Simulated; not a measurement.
# PbO2 (Plattnerite): a point defect seen from the nuclei (Sb on an O site), part 2 of 4

Aim: the field gradients at and around a point defect: Sb on an O site in PbO2 (Plattnerite), cell charge -1. The cell is a supercell built from a structure deposited in the COD (listed for 75.1 GPa). Planned: a single point, then a relaxation, then r2SCAN, then a check of total_charge with width with method.

DFT, PBE, plane-wave PAW, default files, scalar-relativistic, as far as a step names no other.

## 3. Ions relaxed

File input.yaml:

```yaml
crystal:
  lattice:
    - [-5.298, 3.269, 6.239]
    - [5.298, -3.269, 6.239]
    - [5.298, 3.269, -6.239]
  atoms:
    - { symbol: Pb, position: [0.5705, 0.5735, 0.253] }
    - { symbol: Pb, position: [0.0705, 0.0735, 0.253] }
    - { symbol: Pb, position: [0.0705, 0.5735, 0.753] }
    - { symbol: Pb, position: [0.5705, 0.0735, 0.753] }
    - { symbol: Pb, position: [0.4295, 0.4265, 0.747] }
    - { symbol: Pb, position: [0.9295, 0.9265, 0.747] }
    - { symbol: Pb, position: [0.9295, 0.4265, 0.247] }
    - { symbol: Pb, position: [0.4295, 0.9265, 0.247] }
    - { symbol: Pb, position: [0.4295, 0.6825, 0.503] }
    - { symbol: Pb, position: [0.9295, 0.1825, 0.503] }
    - { symbol: Pb, position: [0.9295, 0.6825, 0.003] }
    - { symbol: Pb, position: [0.4295, 0.1825, 0.003] }
    - { symbol: Pb, position: [0.5705, 0.3175, 0.497] }
    - { symbol: Pb, position: [0.0705, 0.8175, 0.497] }
    - { symbol: Pb, position: [0.0705, 0.3175, 0.997] }
    - { symbol: Pb, position: [0.5705, 0.8175, 0.997] }
    - { symbol: Sb, position: [0.4185, 0.474, 0.3055] }
    - { symbol: O, position: [0.9185, 0.974, 0.3055] }
    - { symbol: O, position: [0.9185, 0.474, 0.8055] }
    - { symbol: O, position: [0.4185, 0.974, 0.8055] }
    - { symbol: O, position: [0.5815, 0.526, 0.6945] }
    - { symbol: O, position: [0.0815, 0.026, 0.6945] }
    - { symbol: O, position: [0.0815, 0.526, 0.1945] }
    - { symbol: O, position: [0.5815, 0.026, 0.1945] }
    - { symbol: O, position: [0.5815, 0.887, 0.5555] }
    - { symbol: O, position: [0.0815, 0.387, 0.5555] }
    - { symbol: O, position: [0.0815, 0.887, 0.0555] }
    - { symbol: O, position: [0.5815, 0.387, 0.0555] }
    - { symbol: O, position: [0.4185, 0.113, 0.4445] }
    - { symbol: O, position: [0.9185, 0.613, 0.4445] }
    - { symbol: O, position: [0.9185, 0.113, 0.9445] }
    - { symbol: O, position: [0.4185, 0.613, 0.9445] }
    - { symbol: O, position: [0.714, 0.3585, 0.3945] }
    - { symbol: O, position: [0.214, 0.8585, 0.3945] }
    - { symbol: O, position: [0.214, 0.3585, 0.8945] }
    - { symbol: O, position: [0.714, 0.8585, 0.8945] }
    - { symbol: O, position: [0.286, 0.6415, 0.6055] }
    - { symbol: O, position: [0.786, 0.1415, 0.6055] }
    - { symbol: O, position: [0.786, 0.6415, 0.1055] }
    - { symbol: O, position: [0.286, 0.1415, 0.1055] }
    - { symbol: O, position: [0.786, 0.6805, 0.6445] }
    - { symbol: O, position: [0.286, 0.1805, 0.6445] }
    - { symbol: O, position: [0.286, 0.6805, 0.1445] }
    - { symbol: O, position: [0.786, 0.1805, 0.1445] }
    - { symbol: O, position: [0.214, 0.3195, 0.3555] }
    - { symbol: O, position: [0.714, 0.8195, 0.3555] }
    - { symbol: O, position: [0.714, 0.3195, 0.8555] }
    - { symbol: O, position: [0.214, 0.8195, 0.8555] }
total_charge: -1
kpoints:
  mp_grid: { grid: [3, 3, 3] }
scf:
  occupations: { method: fermi_dirac, width: 0.01 }
hamiltonian:
  xc: pbe
  pseudopotentials: { kind: paw }
output:
  forces: true
  stress: true
  populations: true
  efg:
    quadrupole_moments_barn: { Sb: -0.543, O: -0.02558 }
    contact_densities: true
relax:
  f_tol: 0.03
  max_steps: 40
```

Launch:

```console
dft run input.yaml --threads 4 --pin off --max-ram 8192MiB --backend cpu --events-out ev --progress --plain --runs-dir out
```

Log:

```text
Warning: output.stress: scf.convergence.dr2_threshold = 1e-7 eV (the SCF's general default) is looser than the 4.8e-9 eV advised for a printed stress (1e-10 eV for each atom of the cell: 48). What an SCF threshold leaves in a stress goes as its square root, and in the free energy as the threshold itself, and one threshold admits the most on a small cell: of the crystals measured, under no hybrid functional and no lock of the moments, on runs that ended without the residual-converged pass, on stresses that held no estimate of that error, the worst erred by over 100 MPa in a component at 1e-7 eV an atom and by under 5 at 1e-10. Every solve of this run answers to scf.convergence.dr2_threshold, and the tensor of one is reported: a single SCF on the reported geometry and on this run's grids (its basis.xc_grid and basis.ecutrho_ratio typed), with scf.convergence.dr2_threshold at 4.8e-9 eV or tighter, prints it and tightens no other solve. Else set scf.convergence.dr2_threshold to 4.8e-9 eV or tighter. The threshold is an SCF's pass mark: one that does not reach it within its budget of iterations ends unconverged, or closes short of it on a stop that the run arms, and scf.convergence.dr2_threshold's page says what that costs each kind of run
Warning: RAYON_NUM_THREADS=4 ignored (pool sized by the plan → 4); use --threads N
Sb, Pb: output.efg is read without spin–orbit coupling, which moves field gradients at and beside such atoms by some per cent and up to a factor of two; PAW files take it under magnetization.noncollinear and magnetization.spin_orbit
[... 10 set-up lines as earlier in the session ...]
Crystal: 48 atoms, lattice volume = 432.217 Å³
Basis set: ecut = 420 eV, 8459 PW (Γ), exchange–correlation on 120×120×120 points (8 copies of the dense FFT grid, shifted against one another)
Bands: 261, of which v1, the nominal top of the filled ones, is band 213 counted from 1 (212 counted from 0)
[... 2 set-up lines as earlier in the session ...]
k-points: 10 of 27 (time reversal used)
[... 10 set-up lines as earlier in the session ...]
SCF iter   1: F=—  HF=-214448.900601 eV  |F-HF|=—  |Δ(HF+E_count)|=         —  Δρ=2.19e-2  dr2=4.06e0  ethr=1.77e-3  ⟨swp⟩=10.8  Hψ=16756  notcnv=0  defer=293
preconditioner: auto → Resta (q_TF=auto, 2.722 Å⁻¹)  ε∞=4.8  [insulator: Δε(μ)=0.686 eV  Ē_g=18.990 eV  σ=0.010 eV  W_gap=0.69  n_scr=150 (ndim 8)  ℏωp=36.9 eV  f_vac=0.000  D(μ)=5.64/eV (n_scr^D=24)  ε∞_Penn≈4.8]
SCF iter   2: F=—  HF=-214448.267143 eV  |F-HF|=—  |Δ(HF+E_count)|=   6.33e-1  Δρ=1.05e-2  dr2=1.22e0  ethr=9.53e-4  ⟨swp⟩=3.0  Hψ=3727  notcnv=0  defer=400
SCF iter   3: F=—  HF=-214448.043657 eV  |F-HF|=—  |Δ(HF+E_count)|=   2.23e-1  Δρ=2.67e-3  dr2=2.07e-2  ethr=2.87e-4  ⟨swp⟩=5.2  Hψ=4671  notcnv=0  defer=400
SCF iter   4: F=—  HF=-214448.034854 eV  |F-HF|=—  |Δ(HF+E_count)|=   8.80e-3  Δρ=6.47e-4  dr2=3.33e-3  ethr=4.86e-6  ⟨swp⟩=4.1  Hψ=6700  notcnv=0  defer=403
SCF iter   5: F=—  HF=-214448.034129 eV  |F-HF|=—  |Δ(HF+E_count)|=   7.25e-4  Δρ=1.69e-4  dr2=1.10e-4  ethr=7.82e-7  ⟨swp⟩=3.1  Hψ=4904  notcnv=0  defer=403
SCF iter   6: F=-214448.034129 eV  HF=-214448.034131 eV  |F-HF|=1.37e-6  |Δ(HF+E_count)|=   1.90e-6  Δρ=3.67e-5  dr2=4.48e-6  ethr=5.28e-9  ⟨swp⟩=5.0  Hψ=14231  notcnv=0
SCF 1 converged in 6 iterations: F = -214448.034129 eV  dr2 = 4.48e-6
relax step   1: F+E_penalty+E_count = -214448.03412928 eV  Δ(F+E_penalty+E_count) = +0.000e0 eV  max|allowed force component| = 2.807e1 eV/Å  Δτ_max = 0.0000 Å  (6 SCF iters, dr2 threshold 2.25e-5 eV, accepted)
[... from here on, the SCF cycles and remarks between the steps are left out ...]
relax step   2: F+E_penalty+E_count = -214457.31240102 eV  Δ(F+E_penalty+E_count) = -9.278e0 eV  max|allowed force component| = 7.519e0 eV/Å  Δτ_max = 0.1949 Å  (6 SCF iters, dr2 threshold 1.00e-4 eV, accepted)
relax step   3: F+E_penalty+E_count = -214460.93810220 eV  Δ(F+E_penalty+E_count) = -3.626e0 eV  max|allowed force component| = 4.403e0 eV/Å  Δτ_max = 0.2000 Å  (6 SCF iters, dr2 threshold 1.00e-4 eV, accepted)
relax step   4: F+E_penalty+E_count = -214462.29960867 eV  Δ(F+E_penalty+E_count) = -1.362e0 eV  max|allowed force component| = 1.243e0 eV/Å  Δτ_max = 0.2000 Å  (6 SCF iters, dr2 threshold 1.00e-4 eV, accepted)
relax step   5: F+E_penalty+E_count = -214462.61965085 eV  Δ(F+E_penalty+E_count) = -3.200e-1 eV  max|allowed force component| = 5.919e-1 eV/Å  Δτ_max = 0.0788 Å  (6 SCF iters, dr2 threshold 1.00e-4 eV, accepted)
relax step   6: F+E_penalty+E_count = -214462.70819816 eV  Δ(F+E_penalty+E_count) = -8.855e-2 eV  max|allowed force component| = 6.134e-1 eV/Å  Δτ_max = 0.0480 Å  (6 SCF iters, dr2 threshold 2.79e-5 eV, accepted)
relax step   7: F+E_penalty+E_count = -214462.76219400 eV  Δ(F+E_penalty+E_count) = -5.400e-2 eV  max|allowed force component| = 2.322e-1 eV/Å  Δτ_max = 0.1582 Å  (6 SCF iters, dr2 threshold 8.53e-5 eV, accepted)
relax step   8: F+E_penalty+E_count = -214462.77849401 eV  Δ(F+E_penalty+E_count) = -1.630e-2 eV  max|allowed force component| = 1.808e-1 eV/Å  Δτ_max = 0.1194 Å  (6 SCF iters, dr2 threshold 7.72e-6 eV, accepted)
relax step   9: F+E_penalty+E_count = -214462.78666211 eV  Δ(F+E_penalty+E_count) = -8.168e-3 eV  max|allowed force component| = 1.575e-1 eV/Å  Δτ_max = 0.0142 Å  (6 SCF iters, dr2 threshold 4.68e-6 eV, accepted)
relax step  10: F+E_penalty+E_count = -214462.78995984 eV  Δ(F+E_penalty+E_count) = -3.298e-3 eV  max|allowed force component| = 1.971e-2 eV/Å  Δτ_max = 0.0072 Å  (6 SCF iters, dr2 threshold 1.51e-5 eV, accepted)
relax step  11: F+E_penalty+E_count = -214462.78995984 eV  Δ(F+E_penalty+E_count) = -4.628e-9 eV  max|allowed force component| = 1.970e-2 eV/Å  Δτ_max = 0.0000 Å  (6 SCF iters, accepted)
NSCF: frozen V_eff on 10 k-points
the band table was solved once a step of the walk had ended and its energy, with any forces and stress, was formed, with the checks that follow a solve (11061 applications of the Hamiltonian). They found nothing against the state; the energy, forces and stress were not computed again (output.eigenvalues in the input reference)
SCF converged after 6 iterations
Free energy (F): -214462.789960 eV
Harris-Foulkes:  -214462.789960 eV  (|F-HF|=1.46e-10)
Internal energy: -214462.788659 eV  (E = F + TS)
E sigma→0 (E₀):  -214462.789310 eV
Entropy (-TS):   -0.001301 eV (-0.027 meV/atom)
Fermi energy:    19.272873 eV
--- Per-component energies (eV) ---
[... 15 lines left out ...]
--- Forces (eV/Å), atoms counted from 1 ---
  atom   1  Pb    -0.00678638     0.00000000    -0.00514731
  atom   2  Pb     0.00503243     0.00000000    -0.00116277
  atom   3  Pb     0.00292306     0.00000000     0.00207368
  atom   4  Pb     0.00250027     0.00000000    -0.00327371
  atom   5  Pb    -0.00063480    -0.00120148     0.00142810
  atom   6  Pb    -0.00435497    -0.00061479    -0.00483164
[... 42 lines left out ...]
  max |Σ_I F_I| component: 5.13e-6 eV/Å
--- Stress (GPa, compression-positive) ---
      107.325453      -0.000000      -0.674074
       -0.000000     106.893398      -0.000000
       -0.674074      -0.000000     111.541291
  P = ⅓ Tr σ = 108.5867 GPa (1085.867 kbar)
--- PAW observables at the nuclei: V_zz in 10²¹ V/m², potentials from the cell's mean, atoms counted from 1 ---
  atom   1  Pb V_zz =   -35.551079   η = 0.7590   by run symmetry: allowed
            electrostatic potential = -17492.156612 V   contact ρ = 16531828.151524 e/Å³
  atom   2  Pb V_zz =   +15.079388   η = 0.5382   by run symmetry: allowed
            electrostatic potential = -17491.963124 V   contact ρ = 16531208.456857 e/Å³
  atom   3  Pb V_zz =   -22.112801   η = 0.6699   by run symmetry: allowed
            electrostatic potential = -17491.970698 V   contact ρ = 16531250.543887 e/Å³
  atom   4  Pb V_zz =   +24.725831   η = 0.3789   by run symmetry: allowed
            electrostatic potential = -17491.629449 V   contact ρ = 16531290.926515 e/Å³
  atom   5  Pb V_zz =   -25.511654   η = 0.7321   by run symmetry: allowed
            electrostatic potential = -17491.797659 V   contact ρ = 16531294.878089 e/Å³
  atom   6  Pb V_zz =   +15.256987   η = 0.7157   by run symmetry: allowed
            electrostatic potential = -17491.804434 V   contact ρ = 16531268.053122 e/Å³
  atom   7  Pb V_zz =   -25.511654   η = 0.7321   by run symmetry: allowed
            electrostatic potential = -17491.797659 V   contact ρ = 16531294.878089 e/Å³
  atom   8  Pb V_zz =   +15.256987   η = 0.7157   by run symmetry: allowed
            electrostatic potential = -17491.804434 V   contact ρ = 16531268.053122 e/Å³
  atom   9  Pb V_zz =   -38.592729   η = 0.5857   by run symmetry: allowed
            electrostatic potential = -17492.331617 V   contact ρ = 16531715.738415 e/Å³
  atom  10  Pb V_zz =   -12.996023   η = 0.8585   by run symmetry: allowed
            electrostatic potential = -17491.941358 V   contact ρ = 16531269.449880 e/Å³
  atom  11  Pb V_zz =   +24.860750   η = 0.5318   by run symmetry: allowed
            electrostatic potential = -17491.968589 V   contact ρ = 16531239.969179 e/Å³
  atom  12  Pb V_zz =   +19.145635   η = 0.2254   by run symmetry: allowed
            electrostatic potential = -17491.661109 V   contact ρ = 16531288.980456 e/Å³
  atom  13  Pb V_zz =   +43.537784   η = 0.7985   by run symmetry: allowed
            electrostatic potential = -17492.245312 V   contact ρ = 16531945.123910 e/Å³
  atom  14  Pb V_zz =   -12.733739   η = 0.5269   by run symmetry: allowed
            electrostatic potential = -17491.725908 V   contact ρ = 16531254.608791 e/Å³
  atom  15  Pb V_zz =   +43.537784   η = 0.7985   by run symmetry: allowed
            electrostatic potential = -17492.245312 V   contact ρ = 16531945.123910 e/Å³
  atom  16  Pb V_zz =   -12.733739   η = 0.5269   by run symmetry: allowed
            electrostatic potential = -17491.725908 V   contact ρ = 16531254.608791 e/Å³
  atom  17  Sb V_zz =   +29.915697   η = 0.7284   by run symmetry: allowed   C_q = -392.7836 MHz
            electrostatic potential = -8422.210453 V   contact ρ = 1350121.057375 e/Å³
  atom  18  O  V_zz =    +1.944642   η = 0.4618   by run symmetry: allowed   C_q = -1.2028 MHz
            electrostatic potential = -638.865215 V   contact ρ = 2159.019775 e/Å³
  atom  19  O  V_zz =    +3.519347   η = 0.6467   by run symmetry: allowed   C_q = -2.1768 MHz
            electrostatic potential = -639.199254 V   contact ρ = 2159.030244 e/Å³
  atom  20  O  V_zz =    +3.664245   η = 0.3924   by run symmetry: allowed   C_q = -2.2664 MHz
            electrostatic potential = -638.513669 V   contact ρ = 2159.116500 e/Å³
  atom  21  O  V_zz =    +8.187525   η = 0.6183   by run symmetry: allowed   C_q = -5.0642 MHz
            electrostatic potential = -639.249122 V   contact ρ = 2159.109139 e/Å³
  atom  22  O  V_zz =    +2.829098   η = 0.5296   by run symmetry: allowed   C_q = -1.7499 MHz
            electrostatic potential = -638.794043 V   contact ρ = 2159.106941 e/Å³
  atom  23  O  V_zz =    +8.187525   η = 0.6183   by run symmetry: allowed   C_q = -5.0642 MHz
            electrostatic potential = -639.249122 V   contact ρ = 2159.109139 e/Å³
  atom  24  O  V_zz =    +2.829098   η = 0.5296   by run symmetry: allowed   C_q = -1.7499 MHz
            electrostatic potential = -638.794043 V   contact ρ = 2159.106941 e/Å³
  atom  25  O  V_zz =    -6.059930   η = 0.4810   by run symmetry: allowed   C_q = +3.7482 MHz
            electrostatic potential = -638.978216 V   contact ρ = 2159.240453 e/Å³
  atom  26  O  V_zz =    +3.420318   η = 0.5374   by run symmetry: allowed   C_q = -2.1155 MHz
            electrostatic potential = -638.921178 V   contact ρ = 2159.209525 e/Å³
  atom  27  O  V_zz =    +2.903060   η = 0.1758   by run symmetry: allowed   C_q = -1.7956 MHz
            electrostatic potential = -638.988171 V   contact ρ = 2159.135800 e/Å³
  atom  28  O  V_zz =    -4.042569   η = 0.7728   by run symmetry: allowed   C_q = +2.5004 MHz
            electrostatic potential = -638.487777 V   contact ρ = 2159.131494 e/Å³
  atom  29  O  V_zz =    -2.785197   η = 0.6549   by run symmetry: allowed   C_q = +1.7227 MHz
            electrostatic potential = -638.838774 V   contact ρ = 2158.991665 e/Å³
  atom  30  O  V_zz =    +1.915951   η = 0.5927   by run symmetry: allowed   C_q = -1.1851 MHz
            electrostatic potential = -638.575917 V   contact ρ = 2159.358280 e/Å³
  atom  31  O  V_zz =    -2.785197   η = 0.6549   by run symmetry: allowed   C_q = +1.7227 MHz
            electrostatic potential = -638.838774 V   contact ρ = 2158.991665 e/Å³
  atom  32  O  V_zz =    +1.915951   η = 0.5927   by run symmetry: allowed   C_q = -1.1851 MHz
            electrostatic potential = -638.575917 V   contact ρ = 2159.358280 e/Å³
  atom  33  O  V_zz =    -6.518751   η = 0.7997   by run symmetry: allowed   C_q = +4.0320 MHz
            electrostatic potential = -639.295547 V   contact ρ = 2159.314355 e/Å³
  atom  34  O  V_zz =    +3.177931   η = 0.3290   by run symmetry: allowed   C_q = -1.9656 MHz
            electrostatic potential = -639.002586 V   contact ρ = 2158.965019 e/Å³
  atom  35  O  V_zz =    -6.518751   η = 0.7997   by run symmetry: allowed   C_q = +4.0320 MHz
            electrostatic potential = -639.295547 V   contact ρ = 2159.314355 e/Å³
  atom  36  O  V_zz =    +3.177931   η = 0.3290   by run symmetry: allowed   C_q = -1.9656 MHz
            electrostatic potential = -639.002586 V   contact ρ = 2158.965019 e/Å³
  atom  37  O  V_zz =    -1.472734   η = 0.9670   by run symmetry: allowed   C_q = +0.9109 MHz
            electrostatic potential = -639.192868 V   contact ρ = 2159.627549 e/Å³
  atom  38  O  V_zz =    +2.437265   η = 0.9967   by run symmetry: allowed   C_q = -1.5075 MHz
            electrostatic potential = -638.958335 V   contact ρ = 2158.861278 e/Å³
  atom  39  O  V_zz =    +1.296635   η = 0.8567   by run symmetry: allowed   C_q = -0.8020 MHz
            electrostatic potential = -639.125035 V   contact ρ = 2158.847995 e/Å³
  atom  40  O  V_zz =    +2.437308   η = 0.8775   by run symmetry: allowed   C_q = -1.5075 MHz
            electrostatic potential = -639.479738 V   contact ρ = 2159.106765 e/Å³
  atom  41  O  V_zz =    -3.538793   η = 0.7735   by run symmetry: allowed   C_q = +2.1888 MHz
            electrostatic potential = -639.179809 V   contact ρ = 2159.357763 e/Å³
  atom  42  O  V_zz =    +1.965886   η = 0.3466   by run symmetry: allowed   C_q = -1.2159 MHz
            electrostatic potential = -639.193861 V   contact ρ = 2158.965436 e/Å³
  atom  43  O  V_zz =    -3.538793   η = 0.7735   by run symmetry: allowed   C_q = +2.1888 MHz
            electrostatic potential = -639.179809 V   contact ρ = 2159.357763 e/Å³
  atom  44  O  V_zz =    +1.965886   η = 0.3466   by run symmetry: allowed   C_q = -1.2159 MHz
            electrostatic potential = -639.193861 V   contact ρ = 2158.965436 e/Å³
  atom  45  O  V_zz =    -1.767914   η = 0.8491   by run symmetry: allowed   C_q = +1.0935 MHz
            electrostatic potential = -639.054793 V   contact ρ = 2158.881333 e/Å³
  atom  46  O  V_zz =    -3.022042   η = 0.7034   by run symmetry: allowed   C_q = +1.8692 MHz
            electrostatic potential = -638.824122 V   contact ρ = 2159.074568 e/Å³
  atom  47  O  V_zz =    +1.961425   η = 0.2307   by run symmetry: allowed   C_q = -1.2132 MHz
            electrostatic potential = -638.948452 V   contact ρ = 2158.977388 e/Å³
  atom  48  O  V_zz =    +3.797437   η = 0.8860   by run symmetry: allowed   C_q = -2.3488 MHz
            electrostatic potential = -639.215105 V   contact ρ = 2158.920585 e/Å³
--- Band table (eV; the first three rows and the last of 10) ---
[... 4 lines left out ...]
--- Relaxed structure (11 steps of the walk, 11 accepted, 0 SCFs on fresh bases) ---
  F+E_penalty+E_count = -214462.78995984 eV   max|allowed force component| = 1.970e-2 eV/Å
  atoms:
[... 48 lines left out ...]
--- Löwdin populations: 48 sites ---
  site symbol       q [e]
[... 48 lines left out ...]
  spilling = 0.007888 (of n_electrons = 426.000000)
```

Run time: 2.4 min. Hardware: 4 threads of AMD EPYC 9R45 (Zen 5), shared host; peak memory 3.4 GiB.

Relaxation path:

```
step  energy change (eV)  largest force component (eV/Å)
   1              0.0000                          28.074
   2             -9.2783                           7.519
   3            -12.9040                           4.403
   4            -14.2655                           1.243
   5            -14.5855                           0.592
   6            -14.6741                           0.613
   7            -14.7281                           0.232
   8            -14.7444                           0.181
   9            -14.7525                           0.158
  10            -14.7558                           0.020
  11            -14.7558                           0.020
```

Atom 1 (Pb) moved farthest, 0.531 Å; the mean move was 0.134 Å.

State: no gap over 0.1 eV on the mesh, largest force 0.024 eV/Å, pressure 108.6 GPa.

What changed since step 2 (V_zz in 10²¹ V/m²; 10 of 36 rows, with the four largest changes of size):

```csv
site,atoms,"V_zz, PBE","V_zz, PBE relaxed","η, PBE","η, PBE relaxed"
Sb,17,-10.21,29.9,0.92,0.73
Pb1,1,-65.6,-35.6,0.27,0.76
Pb9,9,-50.6,-38.6,0.96,0.59
Pb13,"13, 15",-45.7,43.5,0.28,0.80
O41,"41, 43",3.59,-3.54,0.51,0.77
O33,"33, 35",-4.19,-6.52,0.18,0.80
O21,"21, 23",6.16,8.19,0.43,0.62
O45,45,2.16,-1.77,0.24,0.85
O40,40,3.81,2.44,0.06,0.88
Pb14,"14, 16",-25.0,-12.73,0.58,0.53
```

Like atoms gathered into sites: 11 of 36, those nearest the defect, the farthest of each element and the two largest gradients.

```
site   atoms  distance from the defect (Å)  V_zz (10²¹ V/m²)     η     C_Q (MHz)
  Sb      17                          0.00              29.9  0.73  -393 (¹²¹Sb)
 O41  41, 43                          2.23             -3.54  0.77    2.19 (¹⁷O)
 Pb1       1                          2.36             -35.6  0.76             –
 Pb9       9                          2.40             -38.6  0.59             –
Pb13  13, 15                          2.47              43.5  0.80             –
 O21  21, 23                          2.55              8.19  0.62   -5.06 (¹⁷O)
 O33  33, 35                          2.64             -6.52  0.80    4.03 (¹⁷O)
 O45      45                          2.79             -1.77  0.85    1.09 (¹⁷O)
 O40      40                          3.03              2.44  0.88   -1.51 (¹⁷O)
Pb14  14, 16                          5.10            -12.73  0.53             –
 O18      18                          5.96              1.94  0.46   -1.20 (¹⁷O)
```

Direction of the V_zz axis (Cartesian unit vector):

| site | atom | x | y | z |
| --- | --- | --- | --- | --- |
| Pb1 | 1 | -0.25 | 0.00 | 0.97 |
| Pb2 | 2 | 0.88 | 0.00 | 0.48 |
| Pb3 | 3 | -0.43 | 0.00 | 0.90 |
| Pb4 | 4 | 0.96 | 0.00 | 0.28 |
| Pb5 | 5 | -0.17 | 0.11 | 0.98 |
| Pb6 | 6 | 0.94 | 0.04 | 0.34 |
| Pb9 | 9 | 0.87 | 0.00 | -0.50 |
| Pb10 | 10 | 0.59 | 0.00 | 0.81 |
| Pb11 | 11 | 0.92 | 0.00 | -0.40 |
| Pb12 | 12 | 0.94 | 0.00 | -0.34 |

The sizes of the gradients above 0.15 moved by 36 % in the median, over a factor of two at the site that moves most (small gradients counted from 0.15; O46, -0.32 to -3.02), with a change of sign at Sb, Pb13, O41 and others.

(Part 2 of 4 ends here.)
